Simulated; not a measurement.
# Mo3As: one candidate of a structure search, part 4 of 4

Aim: relax a trial structure of Mo3As and see where it ends.

DFT PBE, scalar-relativistic, plane waves, PAW. The steps go on from the part before.

## 6. Relaxation on the finer mesh

The end of the coarse run is made exact in the group found at a tolerance of 0.06 Å and reduced to its primitive cell.

input.yaml reads:

```yaml
crystal:
  lattice:
    - [5.4251251686, 0.0, 0.0]
    - [-2.7125625843, 4.6982962148, 0.0]
    - [0.0, 0.0, 5.1081654657]
  atoms:
    - { symbol: Mo, position: [0.5925170345, 0.0, 0.75] }
    - { symbol: Mo, position: [0.5925170345, 0.5925170345, 0.25] }
    - { symbol: Mo, position: [0.4074829655, 0.0, 0.25] }
    - { symbol: Mo, position: [0.4074829655, 0.4074829655, 0.75] }
    - { symbol: Mo, position: [0.0, 0.5925170345, 0.75] }
    - { symbol: Mo, position: [0.0, 0.4074829655, 0.25] }
    - { symbol: As, position: [0.0, 0.0, 0.5] }
    - { symbol: As, position: [0.0, 0.0, 0.0] }
basis:
  ecutwfc: 420
kpoints:
  mp_grid: { grid: [12, 12, 8] }
hamiltonian:
  xc: pbe
scf:
  occupations: { method: gaussian, width: 0.1 }
output:
  forces: true
  stress: true
  eigenvalues: true
relax:
  adjacent_minimum: "off"
  f_tol: 0.01
  max_steps: 80
  cell: { stress_tol: 0.05 }
```

Launch:

```bash
dft run input.yaml --threads 1 --pin off --max-ram 2560MiB --backend cpu --events-out ev --progress --plain --runs-dir out
```

What it wrote:

```text
Warning: RAYON_NUM_THREADS=1 ignored (pool sized by the plan → 1); use --threads N
Engine: dft, aarch64-unknown-linux-gnu
Pseudopotentials: kind: paw
Pseudopotential: Mo, paw, valence charge 14, recommended cutoff 420 eV (normal), Mo.paw
Pseudopotential: As, paw, valence charge 15, recommended cutoff 420 eV (normal), As.paw
Functional definition: PBE
  parameter kappa = 0.804
  parameter beta = 0.06672455060314922
  exchange = pbe_x(kappa = kappa, mu = beta*pi^2/3)
  correlation = pbe_c(beta = beta)
Crystal: 8 atoms, lattice volume = 130.201 Å³
Basis set: ecut = 420 eV, 2555 PW (Γ), exchange–correlation on 80×80×72 points (8 copies of the dense FFT grid, shifted against one another)
Bands: 69, of which v1, the nominal top of the filled ones, is band 57 counted from 1 (56 counted from 0)
Symmetry: 24 space group operations
Space group: P63/mcm (ITA 193), of the structure as read, at distance tolerance 5.1e-5 Å
k-points: 95 of 1152
Non-local potential: Mo, projectors of the file, l = 0: 3, l = 1: 2, l = 2: 2, l = 3: 1
Non-local potential: As, projectors of the file, l = 0: 2, l = 1: 2, l = 2: 3, l = 3: 1
PAW form: soft (Blöchl's): semilocal exchange-correlation on the pseudo side does not see the compensation charge
PAW one-centre angular grid: Mo, 590 points (default); XC on 64 Gauss nodes
PAW one-centre angular grid: As, 590 points (default); XC on 64 Gauss nodes
Initial density: superposition of atomic densities (neutral atoms: chi_scale 0, normalization atom), corrected by the library's trained network
Initial wavefunctions: pseudopotential atomic-orbital guess
Functional: x = pbe(κ = 0.804, μ = 0.2195149727645171), c = pbe(β = 0.06672455060314922)
SCF iter   1: F=—  HF=-39443.766137 eV  |F-HF|=—  |Δ(HF+E_count)|=         —  Δρ=7.48e-3  dr2=4.00e-2  ethr=1.77e-3  ⟨swp⟩=5.4  Hψ=22002  notcnv=0
preconditioner: auto → Kerker (q_TF=auto, 2.669 Å⁻¹)  [metal: Δε(μ)=0.003 eV  Ē_g=5.060 eV  σ=0.100 eV  W_gap=0.02  n_scr=40 (ndim 8)  ℏωp=22.1 eV  f_vac=0.000  D(μ)=6.95/eV (n_scr^D=70)]
SCF iter   2: F=—  HF=-39443.767813 eV  |F-HF|=—  |Δ(HF+E_count)|=   1.68e-3  Δρ=4.25e-3  dr2=1.35e-2  ethr=3.51e-5  ⟨swp⟩=2.0  Hψ=8071  notcnv=0
SCF iter   3: F=—  HF=-39443.768746 eV  |F-HF|=—  |Δ(HF+E_count)|=   9.32e-4  Δρ=5.50e-4  dr2=2.88e-4  ethr=1.19e-5  ⟨swp⟩=2.0  Hψ=8448  notcnv=0
SCF iter   4: F=—  HF=-39443.768743 eV  |F-HF|=—  |Δ(HF+E_count)|=   2.78e-6  Δρ=9.61e-5  dr2=9.40e-6  ethr=2.53e-7  ⟨swp⟩=2.3  Hψ=9357  notcnv=0
SCF iter   5: F=—  HF=-39443.768769 eV  |F-HF|=—  |Δ(HF+E_count)|=   2.56e-5  Δρ=2.41e-5  dr2=4.25e-7  ethr=8.25e-9  ⟨swp⟩=2.0  Hψ=11186  notcnv=0
SCF iter   6: F=—  HF=-39443.768769 eV  |F-HF|=—  |Δ(HF+E_count)|=   8.65e-8  Δρ=7.82e-6  dr2=9.69e-8  ethr=8.77e-11  ⟨swp⟩=7.8  Hψ=27082  notcnv=0
SCF iter   7: F=-39443.768769 eV  HF=-39443.768769 eV  |F-HF|=6.26e-10  |Δ(HF+E_count)|=   1.18e-7  Δρ=2.98e-6  dr2=7.00e-9  ethr=8.50e-11  ⟨swp⟩=4.1  Hψ=19284  notcnv=0
SCF 1 converged in 7 iterations: F = -39443.768769 eV  dr2 = 7.00e-9
relax step   1: F+E_penalty+E_count = -39443.76876851 eV  Δ(F+E_penalty+E_count) = +0.000e0 eV  max|allowed force component| = 8.750e-2 eV/Å  Δτ_max = 0.0000 Å  P = -0.218 GPa  Ω = 130.201 Å³  (7 SCF iters, dr2 threshold 1.00e-7 eV, accepted)
Crystal: 8 atoms, lattice volume = 130.265 Å³
Initial density: handed on by an earlier stage of this run
Initial wavefunctions: those handed on with the density
iter 1 solved again at ethr=1.58e-6 eV; its pass at ethr=3.10e-3 eV (dr2=1.80e-3 eV) is discarded
SCF iter   1: F=—  HF=-39443.770960 eV  |F-HF|=—  |Δ(HF+E_count)|=         —  Δρ=1.20e-3  dr2=1.90e-3  ethr=1.58e-6  ⟨swp⟩=2.1  Hψ=26419  notcnv=0
preconditioner: auto → Kerker (q_TF=auto, 2.668 Å⁻¹)  [metal: Δε(μ)=0.014 eV  Ē_g=5.076 eV  σ=0.100 eV  W_gap=0.08  n_scr=40 (ndim 8)  ℏωp=22.1 eV  f_vac=0.000  D(μ)=7.13/eV (n_scr^D=70)]
SCF iter   2: F=—  HF=-39443.770677 eV  |F-HF|=—  |Δ(HF+E_count)|=   2.84e-4  Δρ=6.92e-4  dr2=6.06e-4  ethr=1.58e-6  ⟨swp⟩=1.9  Hψ=6878  notcnv=0
SCF iter   3: F=—  HF=-39443.770552 eV  |F-HF|=—  |Δ(HF+E_count)|=   1.25e-4  Δρ=1.40e-4  dr2=4.80e-5  ethr=5.32e-7  ⟨swp⟩=2.0  Hψ=11156  notcnv=0
SCF iter   4: F=—  HF=-39443.770564 eV  |F-HF|=—  |Δ(HF+E_count)|=   1.25e-5  Δρ=5.44e-5  dr2=4.96e-6  ethr=4.21e-8  ⟨swp⟩=2.0  Hψ=11371  notcnv=0
iter 5 did not close the SCF: its close was put off for the readings that it lacked (scf_convergence_deferred on its scf_iter line)
SCF iter   5: F=-39443.770563 eV  HF=-39443.770564 eV  |F-HF|=1.65e-7  |Δ(HF+E_count)|=   7.62e-7  Δρ=1.79e-5  dr2=3.69e-7  ethr=4.35e-9  ⟨swp⟩=2.0  Hψ=8515  notcnv=0
SCF iter   6: F=-39443.770564 eV  HF=-39443.770564 eV  |F-HF|=6.93e-9  |Δ(HF+E_count)|=   5.97e-8  Δρ=3.30e-6  dr2=1.56e-8  ethr=3.24e-10  ⟨swp⟩=2.1  Hψ=20761  notcnv=0
SCF 2 converged in 6 iterations: F = -39443.770564 eV  dr2 = 1.56e-8
relax step   2: F+E_penalty+E_count = -39443.77056354 eV  Δ(F+E_penalty+E_count) = -1.795e-3 eV  max|allowed force component| = 4.100e-2 eV/Å  Δτ_max = 0.0083 Å  P = -0.234 GPa  Ω = 130.265 Å³  energy of the carried Pulay correction = -1.474e-5 eV  (6 SCF iters, dr2 threshold 5.26e-7 eV, accepted)
Crystal: 8 atoms, lattice volume = 129.986 Å³
Basis set: ecut = 420 eV, 2543 PW (Γ), exchange–correlation on 80×80×72 points (8 copies of the dense FFT grid, shifted against one another)
iter 1 solved again at ethr=1.36e-7 eV; its pass at ethr=3.10e-3 eV (dr2=1.55e-4 eV) is discarded
SCF iter   1: F=—  HF=-39443.771242 eV  |F-HF|=—  |Δ(HF+E_count)|=         —  Δρ=4.50e-4  dr2=1.83e-4  ethr=1.36e-7  ⟨swp⟩=2.9  Hψ=28785  notcnv=0
preconditioner: auto → Kerker (q_TF=auto, 2.669 Å⁻¹)  [metal: Δε(μ)=0.016 eV  Ē_g=5.079 eV  σ=0.100 eV  W_gap=0.09  n_scr=40 (ndim 8)  ℏωp=22.1 eV  f_vac=0.000  D(μ)=7.06/eV (n_scr^D=70)]
SCF iter   2: F=—  HF=-39443.771245 eV  |F-HF|=—  |Δ(HF+E_count)|=   2.26e-6  Δρ=2.63e-4  dr2=6.18e-5  ethr=1.36e-7  ⟨swp⟩=1.2  Hψ=6752  notcnv=0
SCF iter   3: F=—  HF=-39443.771232 eV  |F-HF|=—  |Δ(HF+E_count)|=   1.29e-5  Δρ=3.61e-5  dr2=1.67e-6  ethr=5.42e-8  ⟨swp⟩=2.4  Hψ=9579  notcnv=0
iter 4 did not close the SCF: its close was put off for the readings that it lacked (scf_convergence_deferred on its scf_iter line)
SCF iter   4: F=-39443.771231 eV  HF=-39443.771231 eV  |F-HF|=9.41e-8  |Δ(HF+E_count)|=   6.11e-7  Δρ=1.31e-5  dr2=1.38e-7  ethr=1.47e-9  ⟨swp⟩=2.0  Hψ=11335  notcnv=0
iter 5 did not close the SCF: its close was put off for the readings that it lacked (scf_convergence_deferred on its scf_iter line)
SCF iter   5: F=-39443.771231 eV  HF=-39443.771231 eV  |F-HF|=1.99e-9  |Δ(HF+E_count)|=   3.61e-8  Δρ=4.59e-6  dr2=1.50e-8  ethr=1.21e-10  ⟨swp⟩=2.0  Hψ=10478  notcnv=0
SCF iter   6: F=-39443.771231 eV  HF=-39443.771231 eV  |F-HF|=3.71e-10  |Δ(HF+E_count)|=   2.28e-9  Δρ=5.67e-7  dr2=5.49e-10  ethr=1.32e-11  ⟨swp⟩=1.9  Hψ=16145  notcnv=0
SCF 3 converged in 6 iterations: F = -39443.771231 eV  dr2 = 5.49e-10
relax step   3: F+E_penalty+E_count = -39443.77123098 eV  Δ(F+E_penalty+E_count) = -6.674e-4 eV  max|allowed force component| = 4.849e-3 eV/Å  Δτ_max = 0.0028 Å  P = +0.144 GPa  Ω = 129.986 Å³  energy of the carried Pulay correction = +4.937e-5 eV  (6 SCF iters, dr2 threshold 2.38e-7 eV, accepted)
Crystal: 8 atoms, lattice volume = 130.082 Å³
iter 1 solved again at ethr=1.04e-8 eV; its pass at ethr=3.10e-3 eV (dr2=1.19e-5 eV) is discarded
SCF iter   1: F=—  HF=-39443.771256 eV  |F-HF|=—  |Δ(HF+E_count)|=         —  Δρ=1.23e-4  dr2=1.60e-5  ethr=1.04e-8  ⟨swp⟩=3.0  Hψ=30570  notcnv=0
preconditioner: auto → Kerker (q_TF=auto, 2.669 Å⁻¹)  [metal: Δε(μ)=0.015 eV  Ē_g=5.075 eV  σ=0.100 eV  W_gap=0.08  n_scr=40 (ndim 8)  ℏωp=22.1 eV  f_vac=0.000  D(μ)=7.05/eV (n_scr^D=70)]
SCF iter   2: F=—  HF=-39443.771285 eV  |F-HF|=—  |Δ(HF+E_count)|=   2.83e-5  Δρ=7.17e-5  dr2=5.77e-6  ethr=1.04e-8  ⟨swp⟩=1.5  Hψ=7451  notcnv=0
SCF iter   3: F=—  HF=-39443.771283 eV  |F-HF|=—  |Δ(HF+E_count)|=   1.37e-6  Δρ=1.09e-5  dr2=1.35e-7  ethr=5.06e-9  ⟨swp⟩=2.1  Hψ=8690  notcnv=0
iter 4 did not close the SCF: its close was put off for the readings that it lacked (scf_convergence_deferred on its scf_iter line)
SCF iter   4: F=-39443.771283 eV  HF=-39443.771283 eV  |F-HF|=7.41e-9  |Δ(HF+E_count)|=   7.94e-8  Δρ=5.41e-6  dr2=2.43e-8  ethr=1.19e-10  ⟨swp⟩=2.0  Hψ=11324  notcnv=0
iter 5 did not close the SCF: its close was put off for the readings that it lacked (scf_convergence_deferred on its scf_iter line)
SCF iter   5: F=-39443.771283 eV  HF=-39443.771283 eV  |F-HF|=1.46e-10  |Δ(HF+E_count)|=   2.01e-9  Δρ=1.43e-6  dr2=1.73e-9  ethr=2.13e-11  ⟨swp⟩=2.5  Hψ=10230  notcnv=0
SCF iter   6: F=-39443.771283 eV  HF=-39443.771283 eV  |F-HF|=4.37e-11  |Δ(HF+E_count)|=  1.46e-10  Δρ=2.47e-7  dr2=9.33e-11  ethr=1.52e-12  ⟨swp⟩=1.0  Hψ=15036  notcnv=0
SCF 4 converged in 6 iterations: F = -39443.771283 eV  dr2 = 9.33e-11
relax step   4: F+E_penalty+E_count = -39443.77128329 eV  Δ(F+E_penalty+E_count) = -5.232e-5 eV  max|allowed force component| = 3.083e-3 eV/Å  Δτ_max = 0.0005 Å  P = -0.012 GPa  Ω = 130.082 Å³  energy of the carried Pulay correction = +2.745e-5 eV  (6 SCF iters, dr2 threshold 1.27e-7 eV, accepted)
Initial wavefunctions: pseudopotential atomic-orbital guess (no wavefunctions were taken with the density)
iter 1 solved again at ethr=6.43e-8 eV; its pass at ethr=3.10e-3 eV (dr2=7.33e-5 eV) is discarded
SCF iter   1: F=—  HF=-39443.771216 eV  |F-HF|=—  |Δ(HF+E_count)|=         —  Δρ=6.64e-5  dr2=1.27e-7  ethr=6.43e-8  ⟨swp⟩=3.0  Hψ=38322  notcnv=0
SCF iter   2: F=—  HF=-39443.771259 eV  |F-HF|=—  |Δ(HF+E_count)|=   4.29e-5  Δρ=3.37e-5  dr2=3.27e-8  ethr=1.12e-10  ⟨swp⟩=2.0  Hψ=9240  notcnv=0
iter 3 did not close the SCF: its close was put off for the readings that it lacked (scf_convergence_deferred on its scf_iter line)
SCF iter   3: F=-39443.771262 eV  HF=-39443.771262 eV  |F-HF|=5.82e-11  |Δ(HF+E_count)|=   3.36e-6  Δρ=3.31e-7  dr2=6.18e-11  ethr=2.87e-11  ⟨swp⟩=1.0  Hψ=6555  notcnv=0
iter 4 did not close the SCF: its close was put off for the readings that it lacked (scf_convergence_deferred on its scf_iter line)
SCF iter   4: F=-39443.771262 eV  HF=-39443.771262 eV  |F-HF|=7.28e-12  |Δ(HF+E_count)|=  1.31e-10  Δρ=1.09e-7  dr2=8.67e-12  ethr=1.00e-12  ⟨swp⟩=1.0  Hψ=6555  notcnv=0
iter 5 did not close the SCF: its close was put off for the readings that it lacked (scf_convergence_deferred on its scf_iter line)
SCF iter   5: F=-39443.771262 eV  HF=-39443.771262 eV  |F-HF|=0.00e0  |Δ(HF+E_count)|=    0.00e0  Δρ=2.69e-8  dr2=1.21e-12  ethr=1.00e-12  ⟨swp⟩=1.0  Hψ=6555  notcnv=0
iter 6 did not close the SCF: its close was put off for the readings that it lacked (scf_convergence_deferred on its scf_iter line)
SCF iter   6: F=-39443.771262 eV  HF=-39443.771262 eV  |F-HF|=0.00e0  |Δ(HF+E_count)|=    0.00e0  Δρ=1.12e-8  dr2=2.09e-13  ethr=1.00e-12  ⟨swp⟩=1.0  Hψ=6555  notcnv=0
SCF iter   7: F=-39443.771262 eV  HF=-39443.771262 eV  |F-HF|=0.00e0  |Δ(HF+E_count)|=    0.00e0  Δρ=2.58e-9  dr2=1.81e-14  ethr=1.00e-12  ⟨swp⟩=1.2  Hψ=13718  notcnv=0
SCF 5 converged in 7 iterations: F = -39443.771262 eV  dr2 = 1.81e-14
relax step   5: F+E_penalty+E_count = -39443.77126195 eV  Δ(F+E_penalty+E_count) = +2.135e-5 eV  max|allowed force component| = 3.077e-3 eV/Å  Δτ_max = 0.0000 Å  P = -0.012 GPa  Ω = 130.082 Å³  stress off target by 2.58e-2 GPa  SCF on the basis re-selected at this cell (its energy is not comparable with the rows above)  (7 SCF iters)
basis re-selected at this cell: Δ(F+E_penalty+E_count) = +2.135e-5 eV, ΔP = +0.000 GPa vs the last step (what re-selecting the basis moved, of the pressure what is left beyond the Pulay correction that the steps carried, after the strain that the cell walked since its last selection, with what the two solves' SCF thresholds leave and, on support functions, any second-order correction that the steps lacked; it is no measure of the basis error at this ecutwfc). This SCF's stress stands 2.58e-2 GPa from its target on what of the cell is left free (relax.cell.stress_tol is 5.00e-2 GPa) and its largest allowed force component is 3.08e-3 eV/Å (relax.f_tol is 1.00e-2 eV/Å): within both
SCF converged after 7 iterations
Free energy (F): -39443.771262 eV
Harris-Foulkes:  -39443.771262 eV  (|F-HF|=0.00e0)
Internal energy: -39443.736015 eV  (E = F + TS)
E sigma→0 (E₀):  -39443.753638 eV
Entropy (-TS):   -0.035247 eV (-4.406 meV/atom)
Fermi energy:    18.827646 eV
--- Per-component energies (eV) ---
  E_band       = -725.040535
  E_kinetic    = 2859.296480
  E_local      = -7947.867354  (includes V_loc(G=0)·N_el)
  E_nonlocal   = -474.013814
  E_hartree    = 3388.291620
  E_xc         = -1259.330485
  E_vxc        = -1532.821629  (∫ρ·V_xc dr)
  E_paw        = -22882.647914  (= ΣΔE_a)
  E_vpaw       = -406.217698  (= ΣTr[D̂ρ^β])
  E_aug_tail   = 0.000243  (compensation charges beyond the density's cutoff)
  E_ewald      = -13127.464790
  E_smearing   = -0.035247  (= −TS)
  E_closure    = 0.000000  (closes the sum)
  Σ components = -39443.771262   (vs F -39443.771262, Δ=0.00e0)
--- Forces (eV/Å), atoms counted from 1 ---
  atom   1  Mo     0.00307681     0.00000000     0.00000000
  atom   2  Mo     0.00153841     0.00266460     0.00000000
  atom   3  Mo    -0.00307681     0.00000000     0.00000000
  atom   4  Mo    -0.00153841    -0.00266460     0.00000000
  atom   5  Mo    -0.00153841     0.00266460     0.00000000
  atom   6  Mo     0.00153841    -0.00266460     0.00000000
  atom   7  As     0.00000000     0.00000000     0.00000000
  atom   8  As     0.00000000     0.00000000    -0.00000000
  max |Σ_I F_I| component: 2.30e-17 eV/Å
--- Stress (GPa, compression-positive) ---
       -0.025807      -0.000000       0.000000
        0.000000      -0.025807       0.000000
        0.000000       0.000000       0.015851
  P = ⅓ Tr σ = -0.0119 GPa (-0.119 kbar)
--- Band table (eV; the first three rows and the last of 95) ---
  k-point 0: bands = ["-42.0229", "-41.9055", "-41.9055", "-41.9053", "-41.8136", "-41.8136", "-17.5718", "-17.5443", "-17.5443", "-17.4558", "-17.4558", "-17.4157", "-17.3990", "-17.3990", "-17.3911", "-17.3911", "-16.5396", "-16.4734", "-16.3054", "-16.3054", "-16.2948", "-16.2431", "-16.2431", "-16.1520", "-16.1520", "-15.9799", "-15.8832", "-15.6791", "-15.6791", "-15.6752", "-15.6525", "-15.6525", "-15.6228", "-15.6228", "4.6189", "8.8536", "10.9214", "13.8593", "13.8988", "13.8988", "14.0526", "14.0526", "14.5610", "15.6703", "15.6703", "16.1719", "16.5281", "17.5871", "17.5871", "17.6835", "17.6835", "18.1168", "18.3152", "18.3152", "18.3729", "18.4665", "18.4665", "19.1688", "19.1688", "19.6218", "19.9010", "19.9010", "19.9915", "19.9915", "20.0757", "20.1685", "21.1047", "21.1455", "22.2319"]
  k-point 1: bands = ["-42.0185", "-41.9098", "-41.9020", "-41.9020", "-41.8171", "-41.8171", "-17.5656", "-17.5407", "-17.5407", "-17.4583", "-17.4583", "-17.4212", "-17.3986", "-17.3986", "-17.3914", "-17.3914", "-16.5118", "-16.4667", "-16.3386", "-16.3386", "-16.3017", "-16.1840", "-16.1840", "-16.1675", "-16.1675", "-15.9843", "-15.8834", "-15.7015", "-15.6948", "-15.6948", "-15.6509", "-15.6509", "-15.6204", "-15.6204", "4.7032", "8.3296", "11.5865", "13.8750", "13.8750", "13.9530", "13.9898", "13.9898", "14.6591", "15.7605", "15.7605", "16.1167", "16.5143", "17.5909", "17.5909", "17.7679", "17.7679", "17.9183", "17.9183", "17.9312", "18.1327", "18.8140", "18.8140", "19.0612", "19.0612", "19.5058", "20.0053", "20.0053", "20.0279", "20.0557", "20.0805", "20.0805", "21.0393", "21.2859", "22.1868"]
  k-point 2: bands = ["-42.0058", "-41.9227", "-41.8921", "-41.8921", "-41.8272", "-41.8272", "-17.5482", "-17.5303", "-17.5303", "-17.4663", "-17.4663", "-17.4373", "-17.3974", "-17.3974", "-17.3921", "-17.3921", "-16.4476", "-16.4323", "-16.3612", "-16.3612", "-16.3213", "-16.2090", "-16.2090", "-16.0870", "-16.0870", "-16.0042", "-15.8835", "-15.7686", "-15.7364", "-15.7364", "-15.6461", "-15.6461", "-15.6195", "-15.6195", "4.9538", "7.4554", "12.8736", "13.8157", "13.8157", "13.8627", "13.8627", "14.2245", "14.9482", "15.9459", "15.9739", "15.9739", "16.4820", "17.4138", "17.4259", "17.4259", "17.6192", "17.6559", "17.6559", "18.0194", "18.0194", "18.7962", "18.7962", "18.9402", "19.1161", "19.1161", "19.8570", "20.0007", "20.2363", "20.2363", "20.2621", "20.2621", "20.8981", "21.5825", "22.1107"]
  k-point 94: bands = ["-41.9116", "-41.9116", "-41.9116", "-41.9116", "-41.8612", "-41.8612", "-17.4969", "-17.4969", "-17.4969", "-17.4969", "-17.4914", "-17.4914", "-17.3971", "-17.3971", "-17.3971", "-17.3971", "-16.2873", "-16.2873", "-16.2873", "-16.2873", "-16.2834", "-16.2834", "-16.0145", "-16.0145", "-16.0145", "-16.0145", "-15.8806", "-15.8806", "-15.7983", "-15.7983", "-15.7983", "-15.7983", "-15.7429", "-15.7429", "6.1387", "6.1387", "13.3087", "13.3087", "13.3087", "13.3087", "14.9487", "14.9487", "15.6119", "15.6119", "15.6119", "15.6119", "16.5470", "16.5470", "16.5470", "16.5470", "17.9453", "17.9453", "18.4080", "18.4080", "19.2288", "19.2288", "19.2288", "19.2288", "19.5189", "19.5189", "19.8248", "19.8248", "19.8248", "19.8248", "20.3431", "20.3431", "21.1254", "21.1254", "21.1254"]
--- Relaxed structure (4 steps of the walk, 4 accepted, 1 SCFs on fresh bases) ---
  F+E_penalty+E_count = -39443.77126195 eV   max|allowed force component| = 3.077e-3 eV/Å   (the final SCF, on the basis selected at the relaxed cell)
  cell:  # Å, volume = 130.0817 Å³
    - [5.414259100297318, 0.0, 0.0]
    - [-2.707129550148659, 4.688885923528557, 0.0]
    - [0.0, 0.0, 5.123982628431643]
  atoms:
    - { symbol: Mo, position: [0.5934413416466697, 2.163421568678847e-20, 0.75] }
    - { symbol: Mo, position: [0.5934413416466697, 0.5934413416466697, 0.25] }
    - { symbol: Mo, position: [0.4065586583533303, 2.1634215686788027e-20, 0.25] }
    - { symbol: Mo, position: [0.4065586583533304, 0.40655865835333044, 0.75] }
    - { symbol: Mo, position: [0.0, 0.5934413416466697, 0.75] }
    - { symbol: Mo, position: [5.551115123125783e-17, 0.40655865835333044, 0.25] }
    - { symbol: As, position: [1.3315211893488825e-20, 2.1634215686788192e-20, 0.5] }
    - { symbol: As, position: [1.3315211893488807e-20, 2.163421568678816e-20, 2.6908774525634258e-36] }
```

Wall time 4.2 min (1 thread of Arm Neoverse V1, shared host); peak memory 0.83 GiB.

The steps of the relaxation:

| step | energy from step 1 (eV/cell) | largest force component (eV/Å) | pressure (GPa) | volume (Å³) |
| --- | --- | --- | --- | --- |
| 1 | 0.0000 | 0.0875 | -0.22 | 130.20 |
| 2 | -0.0018 | 0.0410 | -0.23 | 130.27 |
| 3 | -0.0025 | 0.0048 | 0.14 | 129.99 |
| 4 | -0.0025 | 0.0031 | -0.01 | 130.08 |
| 5 | -0.0025 | 0.0031 | -0.01 | 130.08 |

Step 1 is the start. Step 5 repeats the geometry before it on a plane-wave basis chosen anew for that cell, so its energy need not be comparable with the rows above.

|  | before | after | change |
| --- | --- | --- | --- |
| a (Å) | 5.425 | 5.414 | -0.2 % |
| b (Å) | 5.425 | 5.414 | -0.2 % |
| c (Å) | 5.108 | 5.124 | +0.3 % |
| volume (Å³/atom) | 16.28 | 16.26 | -0.1 % |
| shortest distance (Å) | 2.553 | 2.547 | -0.2 % |
| space group (0.01 Å) | P6_3/mcm | P6_3/mcm | same |

Forces and stress were held to the start's 24 operations: a distortion of lower symmetry was not tested.

## 7. What came out

What follows sums up all 4 parts. Changes of volume or cell count from the first structure of part 1.

```
                              quantity                                                                       value
symmetry at the end (tolerance 0.05 Å)                                              space group P6_3/mcm (No. 193)
                     conventional cell  a = 5.414 Å, b = 5.414 Å, c = 5.124 Å, α = 90.00°, β = 90.00°, γ = 120.00°
                                volume                                                               16.26 Å³/atom
              energy over the elements                                                               +0.58 eV/atom
                       gap on the mesh                                                                none (metal)
```

**Reading.** The space group P6_3/mcm (No. 193) is kept, and the volume per atom shrinks by 23.0 % from the first guess. With a positive formation energy it can't be a ground state. No finished test with a distortion of lower symmetry is shown, so the end may be a saddle point. Other magnetic orders were not searched.
